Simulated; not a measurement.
**The La-H system: small convex hull in Python**

Wanted for the La-H system: a small convex hull.

Computed with an electronic-structure code through its Python package. Level of theory: DFT PBEsol, plane waves, PAW.

### 1 The system

LaH3 Fm-3m: The structure is cubic, space group Fm-3m (No. 225). The conventional cell has a = 5.573 Å, b = 5.573 Å, c = 5.573 Å, α = 90.00°, β = 90.00°, γ = 90.00°. La (site symmetry m-3m) has 8 H at 2.41 Å as nearest neighbours. H (site symmetry m-3m) has 8 H at 2.41 Å as nearest neighbours. Around H (site symmetry -43m) lie 4 La at 2.41 Å.

LaH3 I4/mmm: The structure is tetragonal, space group I4/mmm (No. 139). Conventional cell: a = 3.754 Å, b = 3.754 Å, c = 6.112 Å, α = 90.00°, β = 90.00°, γ = 90.00°. Around La (site symmetry 4/mmm) lie 12 H at 2.42 to 2.65 Å. H (site symmetry -4m2) is surrounded by 4 La at 2.42 Å. H (site symmetry 4/mmm) has 8 H at 2.42 Å and 4 La at 2.65 Å as nearest neighbours.

La P6_3/mmc: It takes space group P6_3/mmc (No. 194, hexagonal). The conventional cell has a = 3.770 Å, b = 3.770 Å, c = 12.159 Å, α = 90.00°, β = 90.00°, γ = 120.00°. La (site symmetry -3m) is surrounded by 12 La at 3.74 to 3.77 Å. La (site symmetry -6m2) has 12 La at 3.74 to 3.77 Å as nearest neighbours.

H in a box: Symmetry: Pmmm, No. 47, orthorhombic system. Conventional cell: a = 9.000 Å, b = 9.500 Å, c = 10.000 Å, α = 90.00°, β = 90.00°, γ = 90.00°. H (site symmetry mm2) has 1 H at 0.75 Å as nearest neighbours.

No structure file is read: the coordinates are typed or built in the script.

### 2 The script

Contents of lah3.py:

```python
"""Convex hull of a few La-H phases, after relaxing atoms and volume at fixed cell shape."""

from collections import Counter
import csv
import warnings

import dft
import matplotlib.pyplot as plt
import numpy as np

PHASES = {
    "LaH3 Fm-3m": (
        [[0.0, 2.786479, 2.786479], [2.786479, 0.0, 2.786479], [2.786479, 2.786479, 0.0]],
        [
            ("La", [0.0, 0.0, 0.0]),
            ("H", [0.5, 0.5, 0.5]),
            ("H", [0.75, 0.75, 0.75]),
            ("H", [0.25, 0.25, 0.25]),
        ],
    ),
    "LaH3 I4/mmm": (
        [[-1.877068, 1.877068, 3.055859], [1.877068, -1.877068, 3.055859], [1.877068, 1.877068, -3.055859]],
        [
            ("La", [0.0, 0.0, 0.0]),
            ("H", [0.75, 0.25, 0.5]),
            ("H", [0.25, 0.75, 0.5]),
            ("H", [0.5, 0.5, 0.0]),
        ],
    ),
    "La": (
        [[3.77, 0.0, 0.0], [-1.885, 3.264916, 0.0], [0.0, 0.0, 12.159]],
        [
            ("La", [0.0, 0.0, 0.0]),
            ("La", [0.0, 0.0, 0.5]),
            ("La", [1 / 3, 2 / 3, 0.75]),
            ("La", [2 / 3, 1 / 3, 0.25]),
        ],
    ),
    "H2": (
        [[9.0, 0.0, 0.0], [0.0, 9.5, 0.0], [0.0, 0.0, 10.0]],
        [
            ("H", [0.5, 0.5, 0.4625]),
            ("H", [0.5, 0.5, 0.5375]),
        ],
    ),
}


def build(vectors, sites):
    crystal = dft.Crystal(lattice=dft.Lattice.of(vectors))
    for symbol, position in sites:
        crystal = crystal.atom(symbol, position)
    return crystal

GASES = {"H2"}


def solve(name, crystal):
    calc = (
        crystal.calculation()
        .functional("pbesol")
        .basis(18 * dft.Ha)
        .kpoints(spacing=0.3)
        .occupations("cold", width=0.02)
    )
    if name in GASES:
        return calc.kpoints(1, 1, 1).relax(force_tolerance=0.01).run(threads=1)
    calc = calc.relax(force_tolerance=0.01, fix_cell=["shape"])
    return calc.run(threads=1)


def counts(outcome):
    return Counter(site.symbol for site in outcome.lattice.sites)

def formation_energy(outcome, mu):
    n = counts(outcome)
    return (outcome.report["energy_sigma0_ev"] - sum(k * mu[element] for element, k in n.items())) / sum(n.values())


def main() -> None:
    warnings.simplefilter("ignore", dft.DeckWarning)

    phases = {name: build(*cell) for name, cell in PHASES.items()}

    done = {name: solve(name, crystal) for name, crystal in phases.items()}

    # energy of one atom in its reference phase
    references = {"La": "La", "H": "H2"}
    mu = {element: done[name].report["energy_sigma0_ev"] / len(done[name].lattice.sites) for element, name in references.items()}
    points = sorted((counts(o)["H"] / len(o.lattice.sites), formation_energy(o, mu), name) for name, o in done.items())

    # walk in x and drop points that lie above the chord
    hull = []
    for x, e, _ in points:
        while len(hull) > 1 and (hull[-1][0] - hull[-2][0]) * (e - hull[-2][1]) - (hull[-1][1] - hull[-2][1]) * (x - hull[-2][0]) <= 0:
            hull.pop()
        hull.append((x, e))
    rows = [(name, x, e, e - np.interp(x, *zip(*hull))) for x, e, name in points]
    with open("hull.csv", "w", newline="") as handle:
        writer = csv.writer(handle)
        writer.writerow(["phase", "x(H)", "E_form (eV/atom)", "above hull (eV/atom)"])
        writer.writerows([round(v, 4) if isinstance(v, float) else v for v in row] for row in rows)
    print(open("hull.csv").read())
    print("on the hull of these phases:", ", ".join(row[0] for row in rows if row[3] < 1e-6))
    stable = [row for row in rows if row[3] < 1e-6]
    plt.figure(figsize=(4.5, 3.2))
    plt.plot([row[1] for row in stable], [row[2] for row in stable], "k-o")
    plt.plot([row[1] for row in rows], [row[2] for row in rows], "r.")
    plt.xlabel("fraction of H")
    plt.ylabel("formation energy (eV/atom)")
    plt.tight_layout()
    plt.savefig("hull.png", dpi=100)


if __name__ == "__main__":
    main()
```

### 3 The input behind the calls

The package turns the script's settings into the engine's input (first run):

```yaml
crystal:
  lattice:
    - [0.0, 2.786479, 2.786479]
    - [2.786479, 0.0, 2.786479]
    - [2.786479, 2.786479, 0.0]
  atoms:
    - { symbol: La, position: [0.0, 0.0, 0.0] }
    - { symbol: H, position: [0.5, 0.5, 0.5] }
    - { symbol: H, position: [0.75, 0.75, 0.75] }
    - { symbol: H, position: [0.25, 0.25, 0.25] }
basis:
  ecutwfc: 489.804952427784
kpoints:
  mp_grid:
    kspacing: 0.3
hamiltonian:
  xc: pbesol
scf:
  occupations:
    method: cold
    width: 0.02
relax:
  f_tol: 0.01
  cell:
    fix: [shape]
```

### 4 Launch

Started as:

```
python lah3.py
```

Output:

```text
phase,x(H),E_form (eV/atom),above hull (eV/atom)
La,0.0,0.0,0.0
LaH3 Fm-3m,0.75,-0.642,0.0
LaH3 I4/mmm,0.75,-0.6387,0.0033
H2,1.0,0.0,0.0

on the hull of these phases: La, LaH3 Fm-3m, H2
```

Run time: 43 s. Hardware: 1 thread of Arm Neoverse V1, shared host; peak memory 0.62 GiB.

### 5 The engine's runs

The 4 runs, in the order started:

| run | system | space group at the end | k spacing | k mesh | energy (eV/atom) | from the elements (meV/atom) | pressure (GPa) | SCF cycles in all | CPU time (s) |
| --- | --- | --- | --- | --- | --- | --- | --- | --- | --- |
| 1 | LaH3 (4 atoms) | Fm-3m | 0.3 | not set | -1552.6722 | -642.0 | 0.01 | 26 | 4.6 |
| 2 | LaH3 (4 atoms) | I4/mmm | 0.3 | not set | -1552.6690 | -638.7 | -0.01 | 26 | 11 |
| 3 | La (4 atoms) | P6_3/mmc | 0.3 | not set | -6161.2882 | 0.0 | 0.02 | 23 | 21 |
| 4 | H (2 atoms) | Pmmm | not set | [1, 1, 1] | -15.6109 | 0.0 | - | 10 | 4.2 |

Energies are extrapolated to zero smearing width, as in the script. Totals carry meaning only in balanced differences at one level of theory.

### 6 Path of the relaxation of run 2

Step by step:

```
step  E - E(step 1) (eV/cell)  largest force component (eV/Å)  pressure (GPa)  volume (Å³)
   1                   0.0000                          0.0000           -2.69        43.07
   2                   0.0261                          0.0000            5.53        39.24
   3                  -0.0126                          0.0000           -0.23        41.73
   4                  -0.0127                          0.0000           -0.01        41.62
   5                  -0.0125                          0.0000           -0.01        41.62
```

Step 1 is the start. Step 2 was tried and not accepted.

Lengths and angles in the start's conventional setting:

|  | before | after | change |
| --- | --- | --- | --- |
| a (Å) | 3.754 | 3.712 | -1.1 % |
| b (Å) | 3.754 | 3.712 | -1.1 % |
| c (Å) | 6.112 | 6.043 | -1.1 % |
| volume (Å³/atom) | 10.77 | 10.41 | -3.4 % |
| shortest distance (Å) | 2.420 | 2.393 | -1.1 % |
| space group (0.01 Å) | I4/mmm | I4/mmm | same |

The run keeps the 16 symmetry operations of the start, so it could not have lowered the symmetry.

### 7 How the relaxation of run 4 went

Relaxation path:

```csv
step,E - E(step 1) (eV/cell),largest force component (eV/Å)
1,0.0000,0.2829
2,-0.0012,0.0147
3,-0.0012,0.0004
```

Step 1 is the start.

### 8 Results

```
                                quantity               value
             on the hull of these phases  La, LaH3 Fm-3m, H2
                           runs compared                   4
energy of LaH3 (run 1) from the elements       -642 meV/atom
energy of LaH3 (run 2) from the elements       -639 meV/atom
```

What this shows: Among these few phases the hull runs through La, LaH3 Fm-3m, H2; other phases, not tried, may lie lower. LaH3 lies 642 meV/atom below its elements, the most of the cells tried. The dearest, run 3, took some 5 times as long as run 4. In run 2, over 2 moves the cell shrank by 3.4 % in volume, and the space group stayed I4/mmm. Run 4: The relaxation took 2 moves; the largest shift is 0.004 Å. The start was already close to the minimum. Reading the output:
- Only the volume is relaxed, with the cell's shape held, which can hide stresses and change volumes much.
- The cells come from databases of deposited and of computed structures, and not all need be stable phases.
- Differences under about 15 meV an atom lie within the error of mesh and functional, so such verdicts may flip; only the cells listed enter the hull.
